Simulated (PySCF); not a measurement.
# SiSn (triplet): changing the method, part 3 of 4

PySCF 2.14.0; each run moves one setting of the base script, with the edits that it forces. The steps go on from the part before.

## Step 4: Slater,

Variant 2 changes functional: m06l → slater,.

The input, input.py:

```python
from pyscf import gto, dft
from pyscf.geomopt.geometric_solver import optimize

mol = gto.M(
    atom='Si 0 0 0; Sn 0 0 2.219',
    basis='lanl2dz',
    ecp={'Si': 'lanl2dz', 'Sn': 'lanl2dz'},
    charge=0,
    spin=2,
    verbose=4,
)
mf = dft.UKS(mol, xc='slater,')
mf = mf.newton()
mf.kernel()
g = mf.nuc_grad_method()
g.grid_response = True
mol_eq = optimize(g.as_scanner(), maxsteps=30)
print('optimised geometry (angstrom)')
print(mol_eq.tostring('raw'))
print('orbital energies (hartree):', [e[max(0, n-3):n+3].round(4) for e, n in zip(mf.mo_energy, mol.nelec)])
```

Started as:

```bash
$ OMP_NUM_THREADS=1 python input.py
```

Output:

```text
[... 37 set-up lines left out, the same as in an earlier log ...]
XC functionals = slater,
    P. A. M. Dirac.,  Math. Proc. Cambridge Philos. Soc. 26, 376 (1930)
    F. Bloch.,  Z. Phys. 57, 545 (1929)
[... 29 set-up lines left out, the same as in an earlier log ...]
[... the frontier-level lines of each cycle are left out ...]
[... 1 set-up line left out, the same as in an earlier log ...]
[... 1 set-up line left out, the same as in an earlier log ...]
[... 1 set-up line left out, the same as in an earlier log ...]
Initial guess E= -6.69036870980953  |g|= 0.272216
macro= 0  E= -6.79785901700744  delta_E= -0.10749  |g|= 0.0150235  4 KF 14 JK
macro= 1  E= -6.7984330265675  delta_E= -0.00057401  |g|= 3.74891e-05  3 KF 12 JK
macro= 2  E= -6.79843302659883  delta_E= -3.13367e-11  |g|= 1.09233e-05  1 KF 2 JK
Canonicalize SCF orbitals
macro X = 3  E=-6.79843302659883  |g|= 1.09233e-05  total 9 KF 32 JK
converged SCF energy = -6.79843302659883  <S^2> = 2.0160983  2S+1 = 3.010713
Create scanner for <class 'pyscf.grad.uks.Gradients'>
Create scanner for <class 'pyscf.soscf.newton_ah.SecondOrderUKS'>
input.py

Current date and time:

#|     Arguments passed to driver run_optimizer():      |#
logIni                    <dir>
maxiter                   30
----------------------------------------------------------
Custom engine selected.
Bonds will be generated from interatomic distances less than 1.20 times sum of covalent radii
6 internal coordinates being used (instead of 6 Cartesians)
Internal coordinate system (atoms numbered from 1):
Distance 1-2
Translation-X 1-2
Translation-Y 1-2
Translation-Z 1-2
Rotation-A 1-2
Rotation-B 1-2
Rotation-C 1-2
> ===== Optimization Info: ====
> Job type: Energy minimization
> Maximum number of optimization cycles: 30
> Initial / maximum trust radius (Angstrom): 0.100 / 0.300
> Convergence Criteria:
> Will converge when all 5 criteria are reached:
>  |Delta-E| < 1.00e-06
>  RMS-Grad  < 3.00e-04
>  Max-Grad  < 4.50e-04
>  RMS-Disp  < 1.20e-03
>  Max-Disp  < 1.80e-03
> === End Optimization Info ===

Geometry optimization cycle 1
Cartesian coordinates (Angstrom)
 Atom        New coordinates             dX        dY        dZ
  Si   0.000000   0.000000   0.000000    0.000000  0.000000  0.000000
  Sn   0.000000   0.000000   2.219000    0.000000  0.000000  0.000000

WARN: Mole.unit (angstrom) is changed to Bohr

New geometry
   1 Si     0.000000000000   0.000000000000   0.000000000000 AA    0.000000000000   0.000000000000   0.000000000000 Bohr
   2 Sn     0.000000000000   0.000000000000   2.219000000000 AA    0.000000000000   0.000000000000   4.193302270410 Bohr

******** <class 'pyscf.scf.hf.SecondOrderUKS_Scanner'> ********
method = SecondOrderUKS_Scanner
initial guess = minao
damping factor = 0
level_shift factor = 0
DIIS = <class 'pyscf.scf.diis.CDIIS'>
diis_start_cycle = 1
diis_space = 8
diis_damp = 0
SCF conv_tol = 1e-09
SCF conv_tol_grad = None
SCF max_cycles = 50
direct_scf = True
direct_scf_tol = 1e-13
number electrons alpha = 5  beta = 3
XC library pyscf.dft.libxc version 7.0.0
    S. Lehtola, C. Steigemann, M. J.T. Oliveira, and M. A.L. Marques.,  SoftwareX 7, 1–5 (2018)
XC functionals = slater,
    P. A. M. Dirac.,  Math. Proc. Cambridge Philos. Soc. 26, 376 (1930)
    F. Bloch.,  Z. Phys. 57, 545 (1929)
radial grids:
    Treutler-Ahlrichs [JCP 102, 346 (1995); DOI:10.1063/1.469408] (M4) radial grids

becke partition: Becke, JCP 88, 2547 (1988); DOI:10.1063/1.454033
pruning grids: <function nwchem_prune>
grids dens level: 3
symmetrized grids: False
atomic radii adjust function: <function treutler_atomic_radii_adjust>
small_rho_cutoff = 0
******** <class 'pyscf.dft.uks.UKS'> Newton solver flags ********
SCF tol = 1e-09
conv_tol_grad = None
max. SCF cycles = 50
direct_scf = True
direct_scf_tol = 1e-13
max_cycle_inner = 12
max_stepsize = 0.05
ah_start_tol = 1e+09
ah_level_shift = 0
ah_conv_tol = 1e-12
ah_lindep = 1e-14
ah_start_cycle = 1
ah_max_cycle = 40
ah_grad_trust_region = 2.5
kf_interval = 4
kf_trust_region = 5
canonicalization = True
Set conv_tol_grad to 3.16228e-05
tot grids = 41144
Initial guess E= -6.79843302687293  |g|= 1.93322e-06
macro= 0  E= -6.7984330268767  delta_E= -3.76588e-12  |g|= 1.93322e-06  1 KF 2 JK
Canonicalize SCF orbitals
macro X = 1  E=-6.7984330268767  |g|= 1.93322e-06  total 2 KF 4 JK
converged SCF energy = -6.7984330268767  <S^2> = 2.0160982  2S+1 = 3.010713

******** <class 'pyscf.grad.rhf.Gradients_Scanner'> for <class 'pyscf.scf.hf.SecondOrderUKS_Scanner'> ********
unit = Eh/Bohr
grid_response = True
--------------- SecondOrderUKS_Scanner gradients ---------------
         x                y                z
0 Si    -0.0000000000     0.0000000000     0.0910051490
1 Sn     0.0000000000    -0.0000000000    -0.0910051490
----------------------------------------------
cycle 1: E = -6.79843302688  dE = -6.79843  norm(grad) = 0.128701
Step    0 : Gradient = 9.101e-02/9.101e-02 (rms/max) Energy = -6.7984330269
Hessian Eigenvalues: 5.00000e-02 5.00000e-02 5.00000e-02 ... 5.00000e-02 5.00000e-02 1.80629e-01

Geometry optimization cycle 2
Cartesian coordinates (Angstrom)
 Atom        New coordinates             dX        dY        dZ
  Si   0.000000  -0.000000  -0.100000    0.000000 -0.000000 -0.100000
  Sn  -0.000000   0.000000   2.319000   -0.000000  0.000000  0.100000
New geometry
   1 Si     0.000000000000  -0.000000000000  -0.100000000003 AA    0.000000000000  -0.000000000000  -0.188972612463 Bohr
   2 Sn    -0.000000000000   0.000000000000   2.319000000003 AA   -0.000000000000   0.000000000000   4.382274882872 Bohr

******** <class 'pyscf.scf.hf.SecondOrderUKS_Scanner'> ********
method = SecondOrderUKS_Scanner
initial guess = minao
damping factor = 0
level_shift factor = 0
DIIS = <class 'pyscf.scf.diis.CDIIS'>
diis_start_cycle = 1
diis_space = 8
diis_damp = 0
SCF conv_tol = 1e-09
SCF conv_tol_grad = None
SCF max_cycles = 50
direct_scf = True
direct_scf_tol = 1e-13
number electrons alpha = 5  beta = 3
XC library pyscf.dft.libxc version 7.0.0
    S. Lehtola, C. Steigemann, M. J.T. Oliveira, and M. A.L. Marques.,  SoftwareX 7, 1–5 (2018)
XC functionals = slater,
    P. A. M. Dirac.,  Math. Proc. Cambridge Philos. Soc. 26, 376 (1930)
    F. Bloch.,  Z. Phys. 57, 545 (1929)
radial grids:
    Treutler-Ahlrichs [JCP 102, 346 (1995); DOI:10.1063/1.469408] (M4) radial grids

becke partition: Becke, JCP 88, 2547 (1988); DOI:10.1063/1.454033
pruning grids: <function nwchem_prune>
grids dens level: 3
symmetrized grids: False
atomic radii adjust function: <function treutler_atomic_radii_adjust>
small_rho_cutoff = 0
******** <class 'pyscf.dft.uks.UKS'> Newton solver flags ********
SCF tol = 1e-09
conv_tol_grad = None
max. SCF cycles = 50
direct_scf = True
direct_scf_tol = 1e-13
max_cycle_inner = 12
max_stepsize = 0.05
ah_start_tol = 1e+09
ah_level_shift = 0
ah_conv_tol = 1e-12
ah_lindep = 1e-14
ah_start_cycle = 1
ah_max_cycle = 40
ah_grad_trust_region = 2.5
kf_interval = 4
kf_trust_region = 5
canonicalization = True
Set conv_tol_grad to 3.16228e-05
tot grids = 41144
Initial guess E= -6.81712330791159  |g|= 0.0270412
macro= 0  E= -6.81828207982312  delta_E= -0.00115877  |g|= 0.00147562  3 KF 9 JK
macro= 1  E= -6.8182832447561  delta_E= -1.16493e-06  |g|= 8.56312e-05  2 KF 8 JK
macro= 2  E= -6.8182832447561  delta_E= -3.55271e-15  |g|= 1.31456e-06  1 KF 2 JK
Canonicalize SCF orbitals
macro X = 3  E=-6.8182832447561  |g|= 1.31456e-06  total 7 KF 23 JK
converged SCF energy = -6.8182832447561  <S^2> = 2.0451405  2S+1 = 3.0299442

******** <class 'pyscf.grad.rhf.Gradients_Scanner'> for <class 'pyscf.scf.hf.SecondOrderUKS_Scanner'> ********
unit = Eh/Bohr
grid_response = True
--------------- SecondOrderUKS_Scanner gradients ---------------
         x                y                z
0 Si    -0.0000000000     0.0000000000     0.0217933762
1 Sn     0.0000000000    -0.0000000000    -0.0217933762
----------------------------------------------
cycle 2: E = -6.81828324476  dE = -0.0198502  norm(grad) = 0.0308205
Step    1 : Displace = 1.000e-01/1.000e-01 (rms/max) Trust = 1.000e-01 (=) Grad = 2.179e-02/2.179e-02 (rms/max) E (change) = -6.8182832448 (-1.985e-02) Quality = 0.924
Hessian Eigenvalues: 5.00000e-02 5.00000e-02 5.00000e-02 ... 5.00000e-02 5.00000e-02 1.83126e-01

Geometry optimization cycle 3
Cartesian coordinates (Angstrom)
 Atom        New coordinates             dX        dY        dZ
  Si   0.000000  -0.000000  -0.131488    0.000000 -0.000000 -0.031488
  Sn  -0.000000   0.000000   2.350488   -0.000000  0.000000  0.031488
New geometry
   1 Si     0.000000000000  -0.000000000000  -0.131487961231 AA    0.000000000000  -0.000000000000  -0.248476235404 Bohr
   2 Sn    -0.000000000000   0.000000000000   2.350487961231 AA   -0.000000000000   0.000000000000   4.441778505814 Bohr

******** <class 'pyscf.scf.hf.SecondOrderUKS_Scanner'> ********
method = SecondOrderUKS_Scanner
initial guess = minao
damping factor = 0
level_shift factor = 0
DIIS = <class 'pyscf.scf.diis.CDIIS'>
diis_start_cycle = 1
diis_space = 8
diis_damp = 0
SCF conv_tol = 1e-09
SCF conv_tol_grad = None
SCF max_cycles = 50
direct_scf = True
direct_scf_tol = 1e-13
number electrons alpha = 5  beta = 3
XC library pyscf.dft.libxc version 7.0.0
    S. Lehtola, C. Steigemann, M. J.T. Oliveira, and M. A.L. Marques.,  SoftwareX 7, 1–5 (2018)
XC functionals = slater,
    P. A. M. Dirac.,  Math. Proc. Cambridge Philos. Soc. 26, 376 (1930)
    F. Bloch.,  Z. Phys. 57, 545 (1929)
radial grids:
    Treutler-Ahlrichs [JCP 102, 346 (1995); DOI:10.1063/1.469408] (M4) radial grids

becke partition: Becke, JCP 88, 2547 (1988); DOI:10.1063/1.454033
pruning grids: <function nwchem_prune>
grids dens level: 3
symmetrized grids: False
atomic radii adjust function: <function treutler_atomic_radii_adjust>
small_rho_cutoff = 0
******** <class 'pyscf.dft.uks.UKS'> Newton solver flags ********
SCF tol = 1e-09
conv_tol_grad = None
max. SCF cycles = 50
direct_scf = True
direct_scf_tol = 1e-13
max_cycle_inner = 12
max_stepsize = 0.05
ah_start_tol = 1e+09
ah_level_shift = 0
ah_conv_tol = 1e-12
ah_lindep = 1e-14
ah_start_cycle = 1
ah_max_cycle = 40
ah_grad_trust_region = 2.5
kf_interval = 4
kf_trust_region = 5
canonicalization = True
Set conv_tol_grad to 3.16228e-05
tot grids = 41144
Initial guess E= -6.81992441722572  |g|= 0.00835154
macro= 0  E= -6.82004651733942  delta_E= -0.0001221  |g|= 4.8928e-05  3 KF 11 JK
macro= 1  E= -6.82004651735087  delta_E= -1.14468e-11  |g|= 6.23994e-06  1 KF 2 JK
Canonicalize SCF orbitals
macro X = 2  E=-6.82004651735087  |g|= 6.23994e-06  total 5 KF 16 JK
converged SCF energy = -6.82004651735087  <S^2> = 2.0670412  2S+1 = 3.0443661

******** <class 'pyscf.grad.rhf.Gradients_Scanner'> for <class 'pyscf.scf.hf.SecondOrderUKS_Scanner'> ********
unit = Eh/Bohr
grid_response = True
--------------- SecondOrderUKS_Scanner gradients ---------------
         x                y                z
0 Si    -0.0000000000    -0.0000000000     0.0083804729
1 Sn     0.0000000000     0.0000000000    -0.0083804729
----------------------------------------------
cycle 3: E = -6.82004651735  dE = -0.00176327  norm(grad) = 0.0118518
Step    2 : Displace = 3.149e-02/3.149e-02 (rms/max) Trust = 1.414e-01 (+) Grad = 8.380e-03/8.380e-03 (rms/max) E (change) = -6.8200465174 (-1.763e-03) Quality = 1.360
Hessian Eigenvalues: 5.00000e-02 5.00000e-02 5.00000e-02 ... 5.00000e-02 5.00000e-02 1.12707e-01

Geometry optimization cycle 4
Cartesian coordinates (Angstrom)
 Atom        New coordinates             dX        dY        dZ
  Si   0.000000  -0.000000  -0.151162    0.000000 -0.000000 -0.019674
  Sn  -0.000000   0.000000   2.370162   -0.000000  0.000000  0.019674
New geometry
   1 Si     0.000000000000  -0.000000000000  -0.151161852732 AA    0.000000000000  -0.000000000000  -0.285654502145 Bohr
   2 Sn    -0.000000000000   0.000000000000   2.370161852732 AA   -0.000000000000   0.000000000000   4.478956772554 Bohr

******** <class 'pyscf.scf.hf.SecondOrderUKS_Scanner'> ********
method = SecondOrderUKS_Scanner
initial guess = minao
damping factor = 0
level_shift factor = 0
DIIS = <class 'pyscf.scf.diis.CDIIS'>
diis_start_cycle = 1
diis_space = 8
diis_damp = 0
SCF conv_tol = 1e-09
SCF conv_tol_grad = None
SCF max_cycles = 50
direct_scf = True
direct_scf_tol = 1e-13
number electrons alpha = 5  beta = 3
XC library pyscf.dft.libxc version 7.0.0
    S. Lehtola, C. Steigemann, M. J.T. Oliveira, and M. A.L. Marques.,  SoftwareX 7, 1–5 (2018)
XC functionals = slater,
    P. A. M. Dirac.,  Math. Proc. Cambridge Philos. Soc. 26, 376 (1930)
    F. Bloch.,  Z. Phys. 57, 545 (1929)
radial grids:
    Treutler-Ahlrichs [JCP 102, 346 (1995); DOI:10.1063/1.469408] (M4) radial grids

becke partition: Becke, JCP 88, 2547 (1988); DOI:10.1063/1.454033
pruning grids: <function nwchem_prune>
grids dens level: 3
symmetrized grids: False
atomic radii adjust function: <function treutler_atomic_radii_adjust>
small_rho_cutoff = 0
******** <class 'pyscf.dft.uks.UKS'> Newton solver flags ********
SCF tol = 1e-09
conv_tol_grad = None
max. SCF cycles = 50
direct_scf = True
direct_scf_tol = 1e-13
max_cycle_inner = 12
max_stepsize = 0.05
ah_start_tol = 1e+09
ah_level_shift = 0
ah_conv_tol = 1e-12
ah_lindep = 1e-14
ah_start_cycle = 1
ah_max_cycle = 40
ah_grad_trust_region = 2.5
kf_interval = 4
kf_trust_region = 5
canonicalization = True
Set conv_tol_grad to 3.16228e-05
tot grids = 41144
Initial guess E= -6.82035931386605  |g|= 0.00519449
macro= 0  E= -6.82040959485203  delta_E= -5.0281e-05  |g|= 2.96231e-05  3 KF 11 JK
macro= 1  E= -6.82040959485447  delta_E= -2.43716e-12  |g|= 3.33001e-06  1 KF 2 JK
Canonicalize SCF orbitals
macro X = 2  E=-6.82040959485447  |g|= 3.33001e-06  total 5 KF 16 JK
converged SCF energy = -6.82040959485447  <S^2> = 2.0869524  2S+1 = 3.0574188

******** <class 'pyscf.grad.rhf.Gradients_Scanner'> for <class 'pyscf.scf.hf.SecondOrderUKS_Scanner'> ********
unit = Eh/Bohr
grid_response = True
--------------- SecondOrderUKS_Scanner gradients ---------------
         x                y                z
0 Si     0.0000000000     0.0000000000     0.0015687838
1 Sn    -0.0000000000    -0.0000000000    -0.0015687838
----------------------------------------------
cycle 4: E = -6.82040959485  dE = -0.000363078  norm(grad) = 0.0022186
Step    3 : Displace = 1.967e-02/1.967e-02 (rms/max) Trust = 2.000e-01 (+) Grad = 1.569e-03/1.569e-03 (rms/max) E (change) = -6.8204095949 (-3.631e-04) Quality = 1.165
Hessian Eigenvalues: 5.00000e-02 5.00000e-02 5.00000e-02 ... 5.00000e-02 5.00000e-02 9.16085e-02

Geometry optimization cycle 5
Cartesian coordinates (Angstrom)
 Atom        New coordinates             dX        dY        dZ
  Si   0.000000  -0.000000  -0.155693   -0.000000 -0.000000 -0.004531
  Sn  -0.000000   0.000000   2.374693    0.000000  0.000000  0.004531
New geometry
   1 Si     0.000000000000  -0.000000000000  -0.155692899661 AA    0.000000000000  -0.000000000000  -0.294216939899 Bohr
   2 Sn    -0.000000000000   0.000000000000   2.374692899661 AA   -0.000000000000   0.000000000000   4.487519210309 Bohr

******** <class 'pyscf.scf.hf.SecondOrderUKS_Scanner'> ********
method = SecondOrderUKS_Scanner
initial guess = minao
damping factor = 0
level_shift factor = 0
DIIS = <class 'pyscf.scf.diis.CDIIS'>
diis_start_cycle = 1
diis_space = 8
diis_damp = 0
SCF conv_tol = 1e-09
SCF conv_tol_grad = None
SCF max_cycles = 50
direct_scf = True
direct_scf_tol = 1e-13
number electrons alpha = 5  beta = 3
XC library pyscf.dft.libxc version 7.0.0
    S. Lehtola, C. Steigemann, M. J.T. Oliveira, and M. A.L. Marques.,  SoftwareX 7, 1–5 (2018)
XC functionals = slater,
    P. A. M. Dirac.,  Math. Proc. Cambridge Philos. Soc. 26, 376 (1930)
    F. Bloch.,  Z. Phys. 57, 545 (1929)
radial grids:
    Treutler-Ahlrichs [JCP 102, 346 (1995); DOI:10.1063/1.469408] (M4) radial grids

becke partition: Becke, JCP 88, 2547 (1988); DOI:10.1063/1.454033
pruning grids: <function nwchem_prune>
grids dens level: 3
symmetrized grids: False
atomic radii adjust function: <function treutler_atomic_radii_adjust>
small_rho_cutoff = 0
******** <class 'pyscf.dft.uks.UKS'> Newton solver flags ********
SCF tol = 1e-09
conv_tol_grad = None
max. SCF cycles = 50
direct_scf = True
direct_scf_tol = 1e-13
max_cycle_inner = 12
max_stepsize = 0.05
ah_start_tol = 1e+09
ah_level_shift = 0
ah_conv_tol = 1e-12
ah_lindep = 1e-14
ah_start_cycle = 1
ah_max_cycle = 40
ah_grad_trust_region = 2.5
kf_interval = 4
kf_trust_region = 5
canonicalization = True
Set conv_tol_grad to 3.16228e-05
tot grids = 41144
Initial guess E= -6.82042158727223  |g|= 0.00118686
macro= 0  E= -6.82042430845023  delta_E= -2.72118e-06  |g|= 0.000190314  2 KF 8 JK
macro= 1  E= -6.82042430845037  delta_E= -1.45661e-13  |g|= 3.25084e-06  1 KF 2 JK
Canonicalize SCF orbitals
macro X = 2  E=-6.82042430845037  |g|= 3.25084e-06  total 4 KF 13 JK
converged SCF energy = -6.82042430845037  <S^2> = 2.0924315  2S+1 = 3.0610008

******** <class 'pyscf.grad.rhf.Gradients_Scanner'> for <class 'pyscf.scf.hf.SecondOrderUKS_Scanner'> ********
unit = Eh/Bohr
grid_response = True
--------------- SecondOrderUKS_Scanner gradients ---------------
         x                y                z
0 Si     0.0000000000     0.0000000000     0.0001579596
1 Sn    -0.0000000000    -0.0000000000    -0.0001579596
----------------------------------------------
cycle 5: E = -6.82042430845  dE = -1.47136e-05  norm(grad) = 0.000223389
Step    4 : Displace = 4.531e-03/4.531e-03 (rms/max) Trust = 2.828e-01 (+) Grad = 1.580e-04/1.580e-04 (rms/max) E (change) = -6.8204243085 (-1.471e-05) Quality = 1.095
Hessian Eigenvalues: 5.00000e-02 5.00000e-02 5.00000e-02 ... 5.00000e-02 5.00000e-02 8.23845e-02

Geometry optimization cycle 6
Cartesian coordinates (Angstrom)
 Atom        New coordinates             dX        dY        dZ
  Si   0.000000  -0.000000  -0.156200   -0.000000 -0.000000 -0.000507
  Sn  -0.000000   0.000000   2.375200    0.000000  0.000000  0.000507
New geometry
   1 Si     0.000000000000  -0.000000000000  -0.156200207698 AA    0.000000000000  -0.000000000000  -0.295175613150 Bohr
   2 Sn    -0.000000000000   0.000000000000   2.375200207698 AA   -0.000000000000   0.000000000000   4.488477883559 Bohr

******** <class 'pyscf.scf.hf.SecondOrderUKS_Scanner'> ********
method = SecondOrderUKS_Scanner
initial guess = minao
damping factor = 0
level_shift factor = 0
DIIS = <class 'pyscf.scf.diis.CDIIS'>
diis_start_cycle = 1
diis_space = 8
diis_damp = 0
SCF conv_tol = 1e-09
SCF conv_tol_grad = None
SCF max_cycles = 50
direct_scf = True
direct_scf_tol = 1e-13
number electrons alpha = 5  beta = 3
XC library pyscf.dft.libxc version 7.0.0
    S. Lehtola, C. Steigemann, M. J.T. Oliveira, and M. A.L. Marques.,  SoftwareX 7, 1–5 (2018)
XC functionals = slater,
    P. A. M. Dirac.,  Math. Proc. Cambridge Philos. Soc. 26, 376 (1930)
    F. Bloch.,  Z. Phys. 57, 545 (1929)
radial grids:
    Treutler-Ahlrichs [JCP 102, 346 (1995); DOI:10.1063/1.469408] (M4) radial grids

becke partition: Becke, JCP 88, 2547 (1988); DOI:10.1063/1.454033
pruning grids: <function nwchem_prune>
grids dens level: 3
symmetrized grids: False
atomic radii adjust function: <function treutler_atomic_radii_adjust>
small_rho_cutoff = 0
******** <class 'pyscf.dft.uks.UKS'> Newton solver flags ********
SCF tol = 1e-09
conv_tol_grad = None
max. SCF cycles = 50
direct_scf = True
direct_scf_tol = 1e-13
max_cycle_inner = 12
max_stepsize = 0.05
ah_start_tol = 1e+09
ah_level_shift = 0
ah_conv_tol = 1e-12
ah_lindep = 1e-14
ah_start_cycle = 1
ah_max_cycle = 40
ah_grad_trust_region = 2.5
kf_interval = 4
kf_trust_region = 5
canonicalization = True
Set conv_tol_grad to 3.16228e-05
tot grids = 41144
Initial guess E= -6.82042442972485  |g|= 0.000128863
macro= 0  E= -6.8204244613522  delta_E= -3.16273e-08  |g|= 1.95859e-05  2 KF 6 JK
macro= 1  E= -6.82042446135219  delta_E= 8.88178e-15  |g|= 9.99032e-06  1 KF 2 JK
Canonicalize SCF orbitals
macro X = 2  E=-6.82042446135219  |g|= 9.99032e-06  total 4 KF 11 JK
converged SCF energy = -6.82042446135219  <S^2> = 2.09298  2S+1 = 3.0613591

******** <class 'pyscf.grad.rhf.Gradients_Scanner'> for <class 'pyscf.scf.hf.SecondOrderUKS_Scanner'> ********
unit = Eh/Bohr
grid_response = True
--------------- SecondOrderUKS_Scanner gradients ---------------
         x                y                z
0 Si     0.0000000000    -0.0000000000     0.0000020776
1 Sn    -0.0000000000     0.0000000000    -0.0000020776
----------------------------------------------
cycle 6: E = -6.82042446135  dE = -1.52902e-07  norm(grad) = 2.93818e-06
Step    5 : Displace = 5.073e-04/5.073e-04 (rms/max) Trust = 3.000e-01 (+) Grad = 2.078e-06/2.078e-06 (rms/max) E (change) = -6.8204244614 (-1.529e-07) Quality = 1.010
Hessian Eigenvalues: 5.00000e-02 5.00000e-02 5.00000e-02 ... 5.00000e-02 5.00000e-02 8.23845e-02
Converged! =D

    #| If this code has benefited your research, please support us by citing: |#
    #| Wang, L.-P.; Song, C.C. (2016) "Geometry optimization made simple with |#
    #| translation and rotation coordinates", J. Chem, Phys. 144, 214108.     |#
    #|                                     |#
optimised geometry (angstrom)
Si          0.00000000       -0.00000000       -0.15620021
Sn         -0.00000000        0.00000000        2.37520021
orbital energies (hartree): [array([-0.1864, -0.1714, -0.1619, -0.0734, -0.0521,  0.0457]), array([-0.4224, -0.2433, -0.1368, -0.1327, -0.1086, -0.0266])]
```

Wall time 7.2 s (1 thread of Arm Neoverse N1, shared host).

The functional (slater,) was meant as a poor choice, so the numbers below may not describe SiSn (triplet) as the base run means it. Result: at the starting geometry E(SCF) = -6.798433 Eh, 3 macro-iterations, ⟨S²⟩ = 2.016, optimised bond 2.531 Å in 6 steps; the optimisation lowers the energy by 0.598 eV.

Relaxation path:

```
step  energy from step 1 (hartree)
   1                      0.000000
   2                     -0.019850
   3                     -0.021613
   4                     -0.021977
   5                     -0.021991
   6                     -0.021991
```

The bond:

```
   bond  before (Å)  after (Å)  change (Å)
Si1–Sn2       2.219      2.531      +0.312
```

(Part 3 of 4 ends here.)
